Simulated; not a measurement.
# Ta2O3: rattled cells

The task, for Ta2O3: see what random moves of the atoms cost.

Program: an electronic-structure code. Level of theory: DFT PBE, scalar-relativistic, plane waves, PAW. These are calculated values, not measurements.

## Step 1: Starting point

Symmetry: C2/m, No. 12, monoclinic system. Conventional cell: a = 11.919 Å, b = 2.831 Å, c = 7.588 Å, α = 90.00°, β = 114.01°, γ = 90.00°. Ta (site symmetry m) is surrounded by 6 O at 2.08 to 2.28 Å. Ta (site symmetry m) has 6 O at 2.04 to 2.22 Å in its first shell of neighbours. O (site symmetry m) has 4 Ta at 2.08 to 2.22 Å in its first shell of neighbours. Around O (site symmetry m) lie 5 Ta at 2.21 to 2.28 Å. O (site symmetry m) is surrounded by 3 Ta at 2.04 to 2.08 Å.

As a file:

```
CELL_PARAMETERS angstrom
5.95958 -1.41573 -0.00824
5.95958 1.41573 -0.00824
-3.07818 0.00000 6.93578
ATOMIC_POSITIONS crystal
Ta 0.16399 0.16399 0.84408
Ta 0.83601 0.83601 0.15592
Ta 0.34024 0.34024 0.64315
Ta 0.65976 0.65976 0.35685
O 0.13833 0.13833 0.55551
O 0.86167 0.86167 0.44449
O 0.18574 0.18574 0.15308
O 0.81426 0.81426 0.84692
O 0.47327 0.47327 0.20878
O 0.52673 0.52673 0.79122
```

It goes back to an entry of the Materials Project, which need not be the stable form.

This cell was relaxed beforehand with the same method: volume 11.70 Å³/atom, gap on the mesh 0.04 eV.

## Step 2: The reference: the undisturbed cell on the scan's mesh

The input, input.yaml:

```yaml
crystal:
  lattice:
    - [5.9595758164, -1.4157320152, -0.0082350229]
    - [5.9595758164, 1.4157320152, -0.0082350229]
    - [-3.0781785849, 0.0, 6.9357750919]
  atoms:
    - { symbol: Ta, position: [0.1639853725, 0.1639853725, 0.8440773455] }
    - { symbol: Ta, position: [0.8360146275, 0.8360146275, 0.1559226545] }
    - { symbol: Ta, position: [0.3402414441, 0.3402414441, 0.643154909] }
    - { symbol: Ta, position: [0.6597585559, 0.6597585559, 0.356845091] }
    - { symbol: O, position: [0.1383256987, 0.1383256987, 0.5555092825] }
    - { symbol: O, position: [0.8616743013, 0.8616743013, 0.4444907175] }
    - { symbol: O, position: [0.1857389751, 0.1857389751, 0.1530844885] }
    - { symbol: O, position: [0.8142610249, 0.8142610249, 0.8469155115] }
    - { symbol: O, position: [0.4732663601, 0.4732663601, 0.2087758245] }
    - { symbol: O, position: [0.5267336399, 0.5267336399, 0.7912241755] }
basis:
  ecutwfc: 420
kpoints:
  mp_grid: { grid: [14, 14, 6] }
hamiltonian:
  xc: pbe
scf:
  occupations: { method: gaussian, width: 0.15 }
output:
  forces: true
  stress: true
  eigenvalues: true
```

The run is started by

```sh
dft run input.yaml --threads 2 --pin off --max-ram 5120MiB --backend cpu --events-out ev --progress --plain --runs-dir out
```

Log (excerpt; [...] marks lines left out):

```text
Warning: RAYON_NUM_THREADS=2 ignored (pool sized by the plan → 2); use --threads N
[...]
Pseudopotentials: kind: paw
Pseudopotential: Ta, paw, valence charge 13, recommended cutoff 420 eV (normal), Ta.paw
Pseudopotential: O, paw, valence charge 6, recommended cutoff 420 eV (normal), O.paw
Functional definition: PBE
[...]
Crystal: 10 atoms, lattice volume = 116.965 Å³
Basis set: ecut = 420 eV, 2305 PW (Γ), FFT grids on a1−a2, a2, a3, exchange–correlation on 40×90×108 points (8 copies of the dense FFT grid, shifted against one another)
Bands: 54, of which v1, the nominal top of the filled ones, is band 44 counted from 1 (43 counted from 0)
Symmetry: 4 space group operations
Space group: C2/m (ITA 12), of the structure as read, at distance tolerance 4.9e-5 Å
k-points: 324 of 1176
[...]
SCF iter   1: F=—  HF=-43140.543123 eV  |F-HF|=—  |Δ(HF+E_count)|=         —  Δρ=1.20e-2  dr2=1.99e-1  ethr=1.77e-3  ⟨swp⟩=6.4  Hψ=69269  notcnv=0
[...]
SCF iter   8: F=-43140.501513 eV  HF=-43140.501513 eV  |F-HF|=2.46e-8  |Δ(HF+E_count)|=   3.26e-7  Δρ=1.08e-5  dr2=6.60e-8  ethr=1.14e-10  ⟨swp⟩=12.4  Hψ=84716  notcnv=0
[...]
SCF converged after 8 iterations
Free energy (F): -43140.501513 eV
[...]
E sigma→0 (E₀):  -43140.496651 eV
Entropy (-TS):   -0.009725 eV (-0.972 meV/atom)
Fermi energy:    15.367521 eV
[...]
--- Forces (eV/Å), atoms counted from 1 ---
  atom   1  Ta    -0.00605797     0.00000000     0.00072500
  atom   2  Ta     0.00605797    -0.00000000    -0.00072500
  atom   3  Ta    -0.00814096     0.00000000    -0.00446276
  atom   4  Ta     0.00814096    -0.00000000     0.00446276
  atom   5  O      0.00338768     0.00000000    -0.00055158
  atom   6  O     -0.00338768    -0.00000000     0.00055158
  atom   7  O      0.00176877    -0.00000000     0.00658260
  atom   8  O     -0.00176877     0.00000000    -0.00658260
[...]
--- Stress (GPa, compression-positive) ---
       -0.027567       0.000000      -0.016298
        0.000000       0.033311       0.000000
       -0.016296       0.000000       0.011378
  P = ⅓ Tr σ = 0.0057 GPa (0.057 kbar)
--- Band table (eV; the first three rows and the last of 324) ---
[...]
```

Wall time 56 s (2 threads of Intel Xeon Platinum 8259CL at 2.50GHz (Skylake/Cascade Lake), shared host); peak memory 1.5 GiB.

Reference values: F = -43140.5015 eV; pressure 0.01 GPa; largest force 0.009 eV/Å; gap on the mesh 0.04 eV.

## Step 3: Setting up rattled cells

All atoms are moved at random with no net shift, in some cells together with a random strain.

## Step 4: Point rms move = 0.289 Å

The input, input.yaml:

```yaml
crystal:
  lattice:
    - [5.880915914, -1.4676570039, 0.2175788355]
    - [5.8663537994, 1.4061635394, 0.2508805609]
    - [-2.7518910854, 0.0974047574, 6.7308814412]
  atoms:
    - { symbol: Ta, position: [0.0986365426, 0.2651242094, 0.8381526881] }
    - { symbol: Ta, position: [1.002186867, 0.7386904414, 0.1709474986] }
    - { symbol: Ta, position: [0.3380417942, 0.3389311174, 0.6384391686] }
    - { symbol: Ta, position: [0.6069445607, 0.6929858544, 0.3448665992] }
    - { symbol: O, position: [0.180900818, 0.1125639884, 0.5443921187] }
    - { symbol: O, position: [0.8450267107, 0.9030981332, 0.4669153843] }
    - { symbol: O, position: [0.1524586886, 0.1961846299, 0.1700295797] }
    - { symbol: O, position: [0.7509653016, 0.8779507012, 0.8380724966] }
    - { symbol: O, position: [0.5004731701, 0.4170669776, 0.1905554814] }
    - { symbol: O, position: [0.5243655463, 0.4574039471, 0.7976289848] }
basis:
  ecutwfc: 420
kpoints:
  mp_grid: { grid: [14, 14, 6] }
hamiltonian:
  xc: pbe
scf:
  occupations: { method: gaussian, width: 0.15 }
output:
  forces: true
  stress: true
  eigenvalues: true
```

The run is started by

```sh
dft run input.yaml --threads 2 --pin off --max-ram 5120MiB --backend cpu --events-out ev --progress --plain --runs-dir out
```

Log (excerpt; [...] marks lines left out):

```text
Warning: RAYON_NUM_THREADS=2 ignored (pool sized by the plan → 2); use --threads N
[...]
[... 4 set-up lines as earlier in the session ...]
[...]
Crystal: 10 atoms, lattice volume = 115.449 Å³
Basis set: ecut = 420 eV, 2245 PW (Γ), FFT grids on a1−a2, a2, a3, exchange–correlation on 40×90×100 points (8 copies of the dense FFT grid, shifted against one another)
Bands: 54, of which v1, the nominal top of the filled ones, is band 44 counted from 1 (43 counted from 0)
Symmetry: 1 space group operations
Space group: P1 (ITA 1), of the structure as read, at distance tolerance 4.9e-5 Å
k-points: 592 of 1176 (time reversal used)
[...]
SCF converged after 8 iterations
Free energy (F): -43131.592113 eV
[...]
E sigma→0 (E₀):  -43131.577806 eV
Entropy (-TS):   -0.028614 eV (-2.861 meV/atom)
Fermi energy:    16.288750 eV
[...]
--- Forces (eV/Å), atoms counted from 1 ---
  atom   1  Ta    -5.80876257    -0.81517622     2.24808031
  atom   2  Ta   -16.34712031    15.19196596    -3.03291166
  atom   3  Ta     0.54896470     1.65985521    -1.98353852
  atom   4  Ta     2.04868555    -2.33479249     0.26103394
  atom   5  O     -3.40075272     1.89993251     1.99651169
  atom   6  O      0.46749498    -0.62326987    -3.58118674
  atom   7  O      2.03347886     1.07720242    -2.73084659
  atom   8  O     -0.00040766    -2.19582236     1.87317789
[...]
--- Stress (GPa, compression-positive) ---
       38.669277     -15.772891      -5.970299
      -15.772891      55.361924      -3.361268
       -5.970299      -3.361267      17.521738
  P = ⅓ Tr σ = 37.1843 GPa (371.843 kbar)
--- Band table (eV; the first three rows and the last of 592) ---
[...]
```

Wall time 2.8 min (2 threads of Intel Xeon Platinum 8259CL at 2.50GHz (Skylake/Cascade Lake), shared host); peak memory 2.4 GiB.

## Step 5: Point rms move = 0.048 Å

The input, input.yaml:

```yaml
crystal:
  lattice:
    - [5.9595758164, -1.4157320152, -0.0082350229]
    - [5.9595758164, 1.4157320152, -0.0082350229]
    - [-3.0781785849, 0.0, 6.9357750919]
  atoms:
    - { symbol: Ta, position: [0.1456884723, 0.1790503104, 0.8400628896] }
    - { symbol: Ta, position: [0.8424045909, 0.8339523545, 0.1605420033] }
    - { symbol: Ta, position: [0.3442244846, 0.3356509412, 0.6390512289] }
    - { symbol: Ta, position: [0.6730816163, 0.6499273657, 0.3541025534] }
    - { symbol: O, position: [0.1218938943, 0.1502158932, 0.5577374791] }
    - { symbol: O, position: [0.8603204236, 0.8628114851, 0.4444238194] }
    - { symbol: O, position: [0.1753835451, 0.1913077981, 0.1534031097] }
    - { symbol: O, position: [0.8252996625, 0.805234651, 0.8520541887] }
    - { symbol: O, position: [0.4570220115, 0.4898556247, 0.205922869] }
    - { symbol: O, position: [0.5546812989, 0.5019935762, 0.792699859] }
basis:
  ecutwfc: 420
kpoints:
  mp_grid: { grid: [14, 14, 6] }
hamiltonian:
  xc: pbe
scf:
  occupations: { method: gaussian, width: 0.15 }
output:
  forces: true
  stress: true
  eigenvalues: true
```

The run is started by

```sh
dft run input.yaml --threads 2 --pin off --max-ram 5120MiB --backend cpu --events-out ev --progress --plain --runs-dir out
```

Log (excerpt; [...] marks lines left out):

```text
Warning: RAYON_NUM_THREADS=2 ignored (pool sized by the plan → 2); use --threads N
[...]
[... 4 set-up lines as earlier in the session ...]
[...]
Crystal: 10 atoms, lattice volume = 116.965 Å³
Basis set: ecut = 420 eV, 2305 PW (Γ), FFT grids on a1−a2, a2, a3, exchange–correlation on 40×90×108 points (8 copies of the dense FFT grid, shifted against one another)
Bands: 54, of which v1, the nominal top of the filled ones, is band 44 counted from 1 (43 counted from 0)
[... 2 set-up lines as earlier in the session ...]
k-points: 592 of 1176 (time reversal used)
[...]
SCF converged after 8 iterations
Free energy (F): -43140.295186 eV
[...]
E sigma→0 (E₀):  -43140.290235 eV
Entropy (-TS):   -0.009903 eV (-0.990 meV/atom)
Fermi energy:    15.371414 eV
[...]
--- Forces (eV/Å), atoms counted from 1 ---
  atom   1  Ta     0.76049832    -0.95324543     1.12158232
  atom   2  Ta    -0.12926059     0.37012920    -1.09674627
  atom   3  Ta    -0.51490118     0.07655427     1.25210926
  atom   4  Ta    -1.08060841     0.47170008     0.29331970
  atom   5  O      0.71877905    -0.28509404    -0.66609193
  atom   6  O      0.32244472    -0.12928345     0.01655753
  atom   7  O      0.33106177    -0.11275991    -0.06766638
  atom   8  O      0.15236858     0.08132926    -0.69479033
[...]
--- Stress (GPa, compression-positive) ---
        1.115569      -2.148476      -0.617036
       -2.148477       0.720803       0.153011
       -0.617033       0.153010       0.073238
  P = ⅓ Tr σ = 0.6365 GPa (6.365 kbar)
--- Band table (eV; the first three rows and the last of 592) ---
[...]
```

Wall time 2.6 min (2 threads of Intel Xeon Platinum 8259CL at 2.50GHz (Skylake/Cascade Lake), shared host); peak memory 2.4 GiB.

## Step 6: All points together

The scan, with free energies counted from the undisturbed cell:

```csv
rms move (Å),ΔE (meV/atom),largest force (eV/Å),shortest distance (Å),pressure (GPa),gap on the mesh (eV)
0.000,0.0,0.01,2.04,0.0,0.04
0.048,20.6,1.66,1.97,0.6,0.00
0.289,890.9,22.52,1.55,37.2,0.00
```

## Step 7: Results

```
      quantity                                     value
costliest cell  890.9 meV/atom at an rms move of 0.289 Å
```

What this shows: The cost runs from 20.6 to 890.9 meV/atom. Energy over the square of the rms move lies between 9.1 and 10.6 eV/Å² per atom; a harmonic solid under isotropic random moves would keep it roughly constant, while strain and close contacts change it. The runs treat Ta without spin-orbit coupling. Where forces pass 15 eV/Å atoms stand far too close, the PAW spheres overlap strongly and those numbers are rough.
